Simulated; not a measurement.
# CdTe: random displacements

Aim: for CdTe, compute energies and forces of randomly disturbed cells.

The COD entry's cell or inner coordinates are ideal or old and differ from later refinements, so a difference from it is no clean test against experiment.

Computed with an electronic-structure code (DFT PBE, scalar-relativistic, plane waves, PAW, unless a step's input says otherwise).

### Step 1. The system as given

It takes space group F-43m (No. 216, cubic). The conventional cell has a = 6.410 Å, b = 6.410 Å, c = 6.410 Å, α = 90.00°, β = 90.00°, γ = 90.00°. Around Cd (site symmetry -43m) lie 4 Te at 2.78 Å. Around Te (site symmetry -43m) lie 4 Cd at 2.78 Å.

Structure file:

```cif
data_structure
_symmetry_space_group_name_H-M 'P 1'
_symmetry_Int_Tables_number 1
_cell_length_a 6.4100
_cell_length_b 6.4100
_cell_length_c 6.4100
_cell_angle_alpha 90.000
_cell_angle_beta 90.000
_cell_angle_gamma 90.000
_cell_volume 263.37
loop_
_atom_site_label
_atom_site_type_symbol
_atom_site_fract_x
_atom_site_fract_y
_atom_site_fract_z
_atom_site_occupancy
Cd1 Cd 0.00000 0.50000 0.50000 1
Cd2 Cd 0.50000 0.00000 0.50000 1
Cd3 Cd 0.50000 0.50000 0.00000 1
Cd4 Cd 0.00000 0.00000 0.00000 1
Te1 Te 0.75000 0.75000 0.75000 1
Te2 Te 0.25000 0.25000 0.75000 1
Te3 Te 0.25000 0.75000 0.25000 1
Te4 Te 0.75000 0.25000 0.25000 1
```

The cell is taken as given, not relaxed at this level.

### Step 2. The reference cell

The cell is repeated 4 times, 8 atoms in all. The reference gives a free energy of -60941.0330 eV, pressure 4.24 GPa, largest force 0.000 eV/Å and gap on the mesh 0.87 eV. It was computed beforehand with the settings of the runs below.

### Step 3. Setting up random displacements

All atoms are moved at random with no net shift, in some cells together with a random strain.

### Step 4. Point rms move = 0.480 Å

Contents of input.yaml:

```yaml
crystal:
  lattice:
    - [6.4277603045, -0.0572534514, -0.0648345986]
    - [0.0572534514, -6.3248569235, -0.4407719813]
    - [0.0648345986, -0.4407719813, -6.1878374261]
  atoms:
    - { symbol: Cd, position: [0.0397071845, 0.4590299314, 0.4962508648] }
    - { symbol: Cd, position: [0.5101287788, 0.0761715145, 0.4752054472] }
    - { symbol: Cd, position: [0.4350680441, 0.5554251846, 0.0258021503] }
    - { symbol: Cd, position: [-0.0214750953, -0.0356619298, -0.0376309836] }
    - { symbol: Te, position: [0.7831911882, 0.7842062476, 0.6991462033] }
    - { symbol: Te, position: [0.2126170251, 0.2809218586, 0.7735382602] }
    - { symbol: Te, position: [0.317933104, 0.6692074961, 0.298317847] }
    - { symbol: Te, position: [0.7228297706, 0.2106996969, 0.2693702108] }
basis:
  ecutwfc: 420
kpoints:
  mp_grid: { grid: [4, 4, 4] }
hamiltonian:
  xc: pbe
scf:
  occupations: { method: gaussian, width: 0.05 }
output:
  forces: true
  stress: true
  eigenvalues: true
```

On the command line:

```sh
> dft run input.yaml --threads 2 --pin off --max-ram 5120MiB --backend cpu --events-out ev --progress --plain --runs-dir out
```

Log, shortened:

```text
Warning: RAYON_NUM_THREADS=2 ignored (pool sized by the plan → 2); use --threads N
[...]
Pseudopotentials: kind: paw
Pseudopotential: Cd, paw, valence charge 20, recommended cutoff 420 eV (normal), Cd.paw
Pseudopotential: Te, paw, valence charge 16, recommended cutoff 420 eV (normal), Te.paw
Functional definition: PBE
[...]
Crystal: 8 atoms, lattice volume = 250.272 Å³
Basis set: ecut = 420 eV, 4893 PW (Γ), exchange–correlation on 90×90×90 points (8 copies of the dense FFT grid, shifted against one another)
Bands: 87, of which v1, the nominal top of the filled ones, is band 72 counted from 1 (71 counted from 0)
Symmetry: 1 space group operations
Space group: P1 (ITA 1), of the structure as read, at distance tolerance 6.3e-5 Å
[...]
E sigma→0 (E₀):  -60927.592876 eV
Fermi energy:    9.461128 eV
[...]
--- Forces (eV/Å), atoms counted from 1 ---
  atom   1  Cd    -7.05640836    -2.14372621     4.89402553
  atom   2  Cd   -15.77736281     8.42877939   -13.71923677
  atom   3  Cd     6.59866484     6.55394616    14.02019483
  atom   4  Cd     0.64041810    -0.47388363    -2.41885292
  atom   5  Te    -1.45249237     2.61131872     0.21339532
  atom   6  Te     5.19892060     4.02906219    -6.12495771
  atom   7  Te    -4.04360873    -9.52349613   -11.57911331
  atom   8  Te    15.89186458    -9.48200433    14.71453993
[...]
--- Stress (GPa, compression-positive) ---
       23.714754      -4.449326      14.241103
       -4.449326      16.635053      -7.039694
       14.241104      -7.039694      38.050110
  P = ⅓ Tr σ = 26.1333 GPa (261.333 kbar)
--- Band table (eV; the first three rows and the last of 36) ---
[...]
```

Run time: 31 s. Hardware: 2 threads of Intel Xeon Platinum 8259CL at 2.50GHz (Skylake/Cascade Lake), shared host; peak memory 0.92 GiB.

### Step 5. rms move = 0.520 Å

Contents of input.yaml:

```yaml
crystal:
  lattice:
    - [6.41, 0.0, 0.0]
    - [0.0, -6.41, 0.0]
    - [0.0, 0.0, -6.41]
  atoms:
    - { symbol: Cd, position: [0.0385001215, 0.5569891192, 0.4680106382] }
    - { symbol: Cd, position: [0.5128276647, 0.0178496711, 0.5959043873] }
    - { symbol: Cd, position: [0.4725246179, 0.4298563343, -0.0068789076] }
    - { symbol: Cd, position: [-0.0459904717, -0.0326012126, 0.0413839157] }
    - { symbol: Te, position: [0.6807374591, 0.7424245135, 0.7523987265] }
    - { symbol: Te, position: [0.3312691953, 0.2747445087, 0.7129536937] }
    - { symbol: Te, position: [0.3221738882, 0.7482959515, 0.1865238363] }
    - { symbol: Te, position: [0.687957525, 0.2624411143, 0.2497037101] }
basis:
  ecutwfc: 420
kpoints:
  mp_grid: { grid: [4, 4, 4] }
hamiltonian:
  xc: pbe
scf:
  occupations: { method: gaussian, width: 0.05 }
output:
  forces: true
  stress: true
  eigenvalues: true
```

On the command line:

```sh
> dft run input.yaml --threads 2 --pin off --max-ram 5120MiB --backend cpu --events-out ev --progress --plain --runs-dir out
```

Log, shortened:

```text
[...]
SCF converged after 8 iterations
Free energy (F): -60933.396225 eV
[...]
E sigma→0 (E₀):  -60933.396225 eV
Fermi energy:    8.499318 eV
[...]
--- Forces (eV/Å), atoms counted from 1 ---
  atom   1  Cd    -0.45722092     0.24433372    -0.08333251
  atom   2  Cd     3.12379084     4.08076875     6.55534334
  atom   3  Cd     1.16355235    -3.31659116    -3.00304590
[...]
  atom   5  Te     4.85061040     4.36469409    -1.85694136
  atom   6  Te   -10.94252631    -5.09458529     2.44166458
  atom   7  Te    -1.80315189    -2.03908657    -1.45419547
  atom   8  Te     3.97598121     1.82310176    -2.73094551
[...]
--- Stress (GPa, compression-positive) ---
       10.089267       8.845502      -3.710592
        8.845502      21.011587       3.566728
       -3.710592       3.566728      15.838070
  P = ⅓ Tr σ = 15.6463 GPa (156.463 kbar)
--- Band table (eV; the first three rows and the last of 36) ---
[...]
```

Wall time 39 s (2 threads of Intel Xeon Platinum 8259CL at 2.50GHz (Skylake/Cascade Lake), shared host); peak memory 0.96 GiB.

### Step 6. A run with other settings

input.yaml, as its differences from that of step 5:

```diff
@@ -6,3 +6,3 @@
   atoms:
-    - { symbol: Cd, position: [0.0385001215, 0.5569891192, 0.4680106382] }
+    - { symbol: CDx, position: [0.0385001215, 0.5569891192, 0.4680106382] }
     - { symbol: Cd, position: [0.5128276647, 0.0178496711, 0.5959043873] }
@@ -22,5 +22,6 @@
   occupations: { method: gaussian, width: 0.05 }
+  max_iter: 100
 output:
   forces: true
+  eigenvalues: true
   stress: true
-  eigenvalues: true
```

On the command line:

```sh
> dft run input.yaml --threads 2 --pin off --max-ram 5120MiB --backend cpu --events-out ev --progress --plain --runs-dir out
```

Log:

```text
Error: YAML parse error: error: line 7 column 17: `CDx` is not an element symbol (H … Og, case-exact)
 --> <input>:7:17
  |
5 |     - [0.0, 0.0, -6.41]
6 |   atoms:
7 |     - { symbol: CDx, position: [0.0385001215, 0.5569891192, 0.4680106382] }
  |                 ^ `CDx` is not an element symbol (H … Og, case-exact)
8 |     - { symbol: Cd, position: [0.5128276647, 0.0178496711, 0.5959043873] }
9 |     - { symbol: Cd, position: [0.4725246179, 0.4298563343, -0.0068789076] }
  |
```

It took 0.03 s on 2 threads of Intel Xeon Platinum 8259CL at 2.50GHz (Skylake/Cascade Lake), shared host; peak memory 0.027 GiB.

### Step 7. What went wrong

The program refused the input before any cycle. It says: «line 7 column 17: `CDx` is not an element symbol (H … Og, case-exact)»

One of the atoms is labelled with something that isn't a chemical symbol in the accepted spelling.

Fix: mend the symbol.

### Step 8. Point rms move = 0.384 Å

Contents of input.yaml:

```yaml
crystal:
  lattice:
    - [6.5083117175, -0.4674630793, 0.1124994324]
    - [0.4674630793, -6.4950647695, 0.2470618209]
    - [-0.1124994324, 0.2470618209, -6.3962760196]
  atoms:
    - { symbol: Cd, position: [0.0347886429, 0.4726541221, 0.4999543694] }
    - { symbol: Cd, position: [0.4232290683, 0.0623907233, 0.4979530009] }
    - { symbol: Cd, position: [0.5237460644, 0.4731936269, -0.0029845064] }
    - { symbol: Cd, position: [-0.0828120824, 0.0313598998, -0.017343053] }
    - { symbol: Te, position: [0.7925751631, 0.7385957872, 0.7632794437] }
    - { symbol: Te, position: [0.2581725811, 0.2118402055, 0.7685662524] }
    - { symbol: Te, position: [0.2906742441, 0.7370517438, 0.2222560798] }
    - { symbol: Te, position: [0.7596263185, 0.2729138914, 0.2683184133] }
basis:
  ecutwfc: 420
kpoints:
  mp_grid: { grid: [4, 4, 4] }
hamiltonian:
  xc: pbe
scf:
  occupations: { method: gaussian, width: 0.05 }
output:
  forces: true
  stress: true
  eigenvalues: true
  write_density: true
  write_potential: true
  elf: true
  volumetric_format: npy
```

On the command line:

```sh
> dft run input.yaml --threads 2 --pin off --max-ram 5120MiB --backend cpu --events-out ev --progress --plain --runs-dir out
```

Log:

```text
[... 33 lines left out ...]
SCF 1 converged in 8 iterations: F = -60936.409326 eV  dr2 = 6.85e-9
SCF converged after 8 iterations
Free energy (F): -60936.409326 eV
Harris-Foulkes:  -60936.409326 eV  (|F-HF|=1.40e-8)
Internal energy: -60936.409326 eV  (E = F + TS)
E sigma→0 (E₀):  -60936.409326 eV
Entropy (-TS):   -0.000000 eV (-0.000 meV/atom)
Fermi energy:    8.223979 eV
--- Per-component energies (eV) ---
  E_band       = -3168.817727
  E_kinetic    = 2753.280442
  E_local      = -22278.397182  (includes V_loc(G=0)·N_el)
  E_nonlocal   = -1107.384708
  E_hartree    = 11226.238386
  E_xc         = -1208.601207
  E_vxc        = -1309.099541  (∫ρ·V_xc dr)
  E_paw        = -34982.303892  (= ΣΔE_a)
  E_vpaw       = -3679.695467  (= ΣTr[D̂ρ^β])
  E_aug_tail   = -0.000705  (compensation charges beyond the density's cutoff)
  E_ewald      = -15339.240459
  E_smearing   = -0.000000  (= −TS)
  E_closure    = 0.000000  (closes the sum)
  Σ components = -60936.409326   (vs F -60936.409326, Δ=0.00e0)
--- Forces (eV/Å), atoms counted from 1 ---
  atom   1  Cd     0.78437790    -1.08848911     0.47466568
  atom   2  Cd     5.50377266     4.87795833     8.37000759
  atom   3  Cd     0.45750605    -0.21431686     2.18315415
  atom   4  Cd     2.22725352     0.52095297     0.36156498
  atom   5  Te    -1.80678799     1.29326175     1.20415515
  atom   6  Te    -4.59039065    -3.88969058    -8.51269722
  atom   7  Te    -1.96445135    -1.65320856    -1.46949702
  atom   8  Te    -0.61127770     0.15353559    -2.61134906
  max |Σ_I F_I| component: 4.24e-6 eV/Å
--- Stress (GPa, compression-positive) ---
        7.368807       6.831557       4.325217
        6.831557       8.332890       9.074160
        4.325217       9.074160      14.820050
  P = ⅓ Tr σ = 10.1739 GPa (101.739 kbar)
--- Band table (eV; the first three rows and the last of 36) ---
  k-point 0: bands = ["-95.3312", "-94.8632", "-94.7463", "-94.6606", "-56.6095", "-56.3205", "-56.3021", "-55.9744", "-55.9225", "-55.8916", "-55.8345", "-55.8198", "-55.7851", "-55.7354", "-55.7229", "-55.7153", "-29.0759", "-28.9684", "-28.9539", "-28.8447", "-28.8365", "-28.7734", "-28.7568", "-28.7284", "-28.6872", "-28.6778", "-28.0881", "-28.0685", "-28.0162", "-28.0020", "-27.9947", "-27.9426", "-27.9403", "-27.9310", "-27.9044", "-27.8947", "-4.7092", "-4.0025", "-3.0352", "-2.8278", "-1.5762", "-1.5521", "-1.3195", "-1.1076", "-1.0631", "-1.0143", "-1.0047", "-0.9410", "-0.7992", "-0.7584", "-0.7512", "-0.7160", "-0.6722", "-0.6470", "-0.6193", "-0.5871", "-0.5675", "-0.2139", "-0.1354", "-0.0684", "2.9249", "3.2317", "3.5787", "5.1826", "5.5455", "5.7949", "5.8799", "6.0078", "6.7737", "7.2950", "7.4893", "8.0774", "8.3706", "9.0377", "9.9175", "10.1445", "10.3415", "10.5630", "11.1577", "11.6871", "12.9322", "13.8193", "14.8811", "15.0368", "15.3513", "15.7766", "16.1368"]
  k-point 1: bands = ["-95.3312", "-94.8632", "-94.7463", "-94.6606", "-56.6095", "-56.3205", "-56.3021", "-55.9744", "-55.9225", "-55.8916", "-55.8345", "-55.8198", "-55.7851", "-55.7354", "-55.7229", "-55.7153", "-29.0759", "-28.9684", "-28.9539", "-28.8447", "-28.8365", "-28.7734", "-28.7568", "-28.7284", "-28.6872", "-28.6778", "-28.0881", "-28.0685", "-28.0162", "-28.0020", "-27.9947", "-27.9426", "-27.9403", "-27.9310", "-27.9044", "-27.8947", "-4.6879", "-4.0000", "-3.0416", "-2.8425", "-1.5754", "-1.5498", "-1.3103", "-1.1190", "-1.0547", "-1.0132", "-0.9999", "-0.9352", "-0.8113", "-0.7634", "-0.7537", "-0.7146", "-0.6741", "-0.6480", "-0.6259", "-0.5906", "-0.5693", "-0.3429", "-0.1200", "-0.0398", "3.1888", "3.4479", "3.7359", "5.0971", "5.3184", "5.5377", "5.6399", "5.8534", "6.5630", "6.9054", "6.9921", "7.8378", "9.2580", "9.4428", "10.5221", "10.6250", "11.0009", "11.2268", "11.5777", "12.0584", "12.6844", "13.8568", "14.3657", "14.6854", "14.9654", "15.1443", "15.3726"]
  k-point 2: bands = ["-95.3312", "-94.8632", "-94.7462", "-94.6606", "-56.6095", "-56.3205", "-56.3021", "-55.9744", "-55.9225", "-55.8916", "-55.8345", "-55.8198", "-55.7851", "-55.7354", "-55.7229", "-55.7153", "-29.0759", "-28.9684", "-28.9539", "-28.8447", "-28.8365", "-28.7734", "-28.7568", "-28.7284", "-28.6872", "-28.6778", "-28.0881", "-28.0685", "-28.0162", "-28.0020", "-27.9947", "-27.9426", "-27.9403", "-27.9310", "-27.9044", "-27.8947", "-4.6659", "-3.9975", "-3.0486", "-2.8577", "-1.5746", "-1.5473", "-1.3001", "-1.1321", "-1.0488", "-1.0093", "-0.9796", "-0.9430", "-0.8166", "-0.7714", "-0.7478", "-0.7219", "-0.6807", "-0.6444", "-0.6244", "-0.5947", "-0.5434", "-0.5143", "-0.0959", "-0.0017", "3.3843", "3.7067", "4.3982", "4.4286", "5.0788", "5.1876", "5.7526", "5.8184", "6.1015", "6.3766", "7.1635", "7.5137", "9.8400", "10.0100", "11.1428", "11.3195", "11.4209", "12.1138", "12.5270", "12.7808", "13.0781", "13.1402", "13.4238", "13.7450", "14.1385", "14.4752", "14.5446"]
  k-point 35: bands = ["-95.3312", "-94.8632", "-94.7462", "-94.6606", "-56.6095", "-56.3205", "-56.3021", "-55.9744", "-55.9225", "-55.8916", "-55.8345", "-55.8198", "-55.7852", "-55.7354", "-55.7229", "-55.7153", "-29.0759", "-28.9684", "-28.9539", "-28.8447", "-28.8365", "-28.7734", "-28.7568", "-28.7284", "-28.6872", "-28.6778", "-28.0881", "-28.0685", "-28.0162", "-28.0020", "-27.9947", "-27.9426", "-27.9403", "-27.9310", "-27.9044", "-27.8947", "-4.6585", "-3.9898", "-3.0317", "-2.8619", "-1.5723", "-1.5474", "-1.2986", "-1.0980", "-1.0678", "-1.0309", "-1.0276", "-0.8981", "-0.7866", "-0.7629", "-0.7413", "-0.6950", "-0.6600", "-0.6322", "-0.5876", "-0.5626", "-0.4317", "-0.3947", "-0.1618", "-0.1213", "2.5727", "2.7933", "3.4546", "3.8945", "6.2192", "6.2481", "6.4535", "6.8718", "7.0653", "7.1797", "7.4018", "7.8860", "9.0093", "9.2554", "9.7558", "10.2003", "11.5064", "11.9821", "12.0423", "12.7666", "12.8886", "13.5696", "13.8185", "14.1135", "14.3170", "14.6880", "15.0644"]
```

Run time: 52 s. Hardware: 2 threads of Intel Xeon Platinum 8259CL at 2.50GHz (Skylake/Cascade Lake), shared host; peak memory 0.96 GiB.

Density in a lattice plane of the grid's cell (edges 6.53 and 6.40 Å, at 0.473 of the third edge), which holds Cd.

Ten even steps from ' ' (0.01 e/Å³) to '@' (23.68 e/Å³):
```
                    ..--****--..                
                      ..::::..                  
                                                
                                                
                                                
                                                
                                                
......                                          
++**==..                                      ::
%%@@**::                                      --
++**==..                                      ::
......                                          
                                                
                                                
                                                
                                                
                                                
                        ......                  
                      ::++**--..                
                    ..++@@@@++..                
```
Columns run along the first of these edges and rows up along the second, over one cell in 24 and 20 even steps from the bottom left corner. Atoms in the plane (fractional): Cd at (0.03, 0.50), Cd at (0.52, 1.00).

ELF in the same plane.

Values, 12 rows by 12 columns:
```
0.03 0.05 0.14 0.20 0.18 0.33 0.55 0.47 0.19 0.16 0.18 0.11
0.08 0.12 0.31 0.39 0.26 0.17 0.22 0.19 0.16 0.30 0.38 0.23
0.16 0.19 0.34 0.43 0.33 0.16 0.12 0.11 0.20 0.37 0.39 0.27
0.19 0.19 0.21 0.28 0.20 0.08 0.04 0.05 0.12 0.21 0.25 0.19
0.51 0.49 0.25 0.17 0.10 0.03 0.01 0.01 0.03 0.09 0.16 0.27
0.81 0.73 0.33 0.15 0.08 0.02 0.01 0.04 0.10 0.15 0.17 0.38
0.52 0.48 0.23 0.15 0.15 0.06 0.04 0.18 0.44 0.48 0.28 0.27
0.20 0.18 0.16 0.28 0.33 0.15 0.08 0.31 0.61 0.65 0.55 0.22
0.15 0.13 0.22 0.40 0.39 0.23 0.16 0.33 0.61 0.66 0.62 0.35
0.06 0.06 0.18 0.31 0.31 0.21 0.20 0.21 0.38 0.56 0.47 0.22
0.01 0.02 0.06 0.16 0.21 0.30 0.51 0.45 0.20 0.26 0.18 0.05
0.01 0.01 0.04 0.11 0.17 0.43 0.85 0.68 0.28 0.15 0.07 0.03
```
Columns run along the first of these edges and rows up along the second, over one cell in 12 and 12 even steps from the bottom left corner. Atoms in the plane (fractional): Cd at (0.03, 0.50), Cd at (0.52, 1.00).

Both are smooth fields of the valence electrons: close to the nuclei they are not physical.

The highest ELF values outside the cores: 0.79 beside Te, off the lines to its neighbours, 1.4 Å from Te; 0.77 on the Te–Cd line, 1.3 Å from Te.

### Step 9. At rms move = 0.148 Å

Contents of input.yaml:

```yaml
crystal:
  lattice:
    - [6.41, 0.0, 0.0]
    - [0.0, -6.41, 0.0]
    - [0.0, 0.0, -6.41]
  atoms:
    - { symbol: Cd, position: [-0.012759876, 0.4954355728, 0.500320579] }
    - { symbol: Cd, position: [0.5031714276, 0.0147562627, 0.4679036626] }
    - { symbol: Cd, position: [0.481848205, 0.5002914202, 0.0027165545] }
    - { symbol: Cd, position: [-0.0077729062, -0.0045258498, -0.0131931339] }
    - { symbol: Te, position: [0.7638129768, 0.7524447505, 0.756826507] }
    - { symbol: Te, position: [0.2751568909, 0.2383826367, 0.7522711362] }
    - { symbol: Te, position: [0.242320283, 0.7525195877, 0.2496708843] }
    - { symbol: Te, position: [0.7542229988, 0.2506956192, 0.2834838104] }
basis:
  ecutwfc: 420
kpoints:
  mp_grid: { grid: [4, 4, 4] }
hamiltonian:
  xc: pbe
scf:
  occupations: { method: gaussian, width: 0.05 }
output:
  forces: true
  stress: true
  eigenvalues: true
  write_density: true
  write_potential: true
  elf: true
  volumetric_format: npy
```

On the command line:

```sh
> dft run input.yaml --threads 2 --pin off --max-ram 5120MiB --backend cpu --events-out ev --progress --plain --runs-dir out
```

Log, shortened:

```text
Warning: RAYON_NUM_THREADS=2 ignored (pool sized by the plan → 2); use --threads N
[...]
[... 4 set-up lines as earlier in the session ...]
[...]
Crystal: 8 atoms, lattice volume = 263.375 Å³
[...]
  atom   5  Te    -1.34579376     0.49949879     0.52284760
  atom   6  Te    -0.91627346    -0.06048550     0.16811728
  atom   7  Te    -0.08817719     0.06307108    -0.24234957
  atom   8  Te     0.60468363    -0.45884796     2.61039516
[...]
--- Stress (GPa, compression-positive) ---
        5.549448      -3.048478       0.072482
       -3.048478       5.752314       1.816388
        0.072482       1.816388       5.077579
  P = ⅓ Tr σ = 5.4598 GPa (54.598 kbar)
--- Band table (eV; the first three rows and the last of 36) ---
[...]
```

Run time: 51 s. Hardware: 2 threads of Intel Xeon Platinum 8259CL at 2.50GHz (Skylake/Cascade Lake), shared host; peak memory 0.92 GiB.

Density in a lattice plane of the grid's cell (edges 6.41 and 6.41 Å, at 0.015 of the third edge), which holds Cd.

Ten even steps from ' ' (0.01 e/Å³) to '@' (23.06 e/Å³):
```
##++::                                      --**
::..                                        ..::
                                                
                                                
                                                
                                                
                                                
                                                
                    ..::--::..                  
                    ::**%%**--                  
                    ::##@@##--                  
                    ..--==--..                  
                        ..                      
                                                
                                                
                                                
                                                
..                                            ..
++--..                                      ::==
@@**::                                    ..--%%
```
Columns run along the first of these edges and rows up along the second, over one cell in 24 and 20 even steps from the bottom left corner. Atoms in the plane (fractional): Cd at (0.50, 0.47), Cd at (0.99, 0.99).

ELF in the same plane.

Values, 12 rows by 12 columns:
```
0.61 0.39 0.18 0.31 0.30 0.15 0.03 0.03 0.12 0.21 0.21 0.45
0.25 0.19 0.34 0.58 0.57 0.35 0.08 0.07 0.26 0.37 0.26 0.21
0.16 0.22 0.49 0.63 0.63 0.42 0.15 0.13 0.33 0.46 0.38 0.22
0.06 0.14 0.39 0.55 0.49 0.24 0.15 0.15 0.22 0.34 0.28 0.13
0.01 0.04 0.16 0.28 0.21 0.27 0.40 0.30 0.16 0.15 0.09 0.03
0.01 0.01 0.05 0.14 0.19 0.50 0.81 0.53 0.20 0.17 0.08 0.03
0.02 0.03 0.10 0.18 0.18 0.47 0.72 0.49 0.20 0.33 0.29 0.12
0.06 0.10 0.28 0.35 0.21 0.23 0.33 0.24 0.31 0.53 0.50 0.25
0.13 0.18 0.37 0.45 0.33 0.19 0.18 0.23 0.42 0.56 0.52 0.27
0.18 0.17 0.27 0.36 0.26 0.11 0.07 0.13 0.30 0.41 0.29 0.17
0.48 0.33 0.17 0.17 0.09 0.03 0.01 0.03 0.10 0.18 0.17 0.36
0.87 0.50 0.19 0.14 0.06 0.02 0.01 0.01 0.05 0.14 0.24 0.58
```
Columns run along the first of these edges and rows up along the second, over one cell in 12 and 12 even steps from the bottom left corner. Atoms in the plane (fractional): Cd at (0.50, 0.47), Cd at (0.99, 0.99).

Both are smooth fields of the valence electrons: close to the nuclei they are not physical.

The highest ELF values outside the cores: 0.72 beside Te, off the lines to its neighbours, 1.3 Å from Te; 0.72 on the Te–Cd line, 1.3 Å from Te.

[end of part 1 of 3]
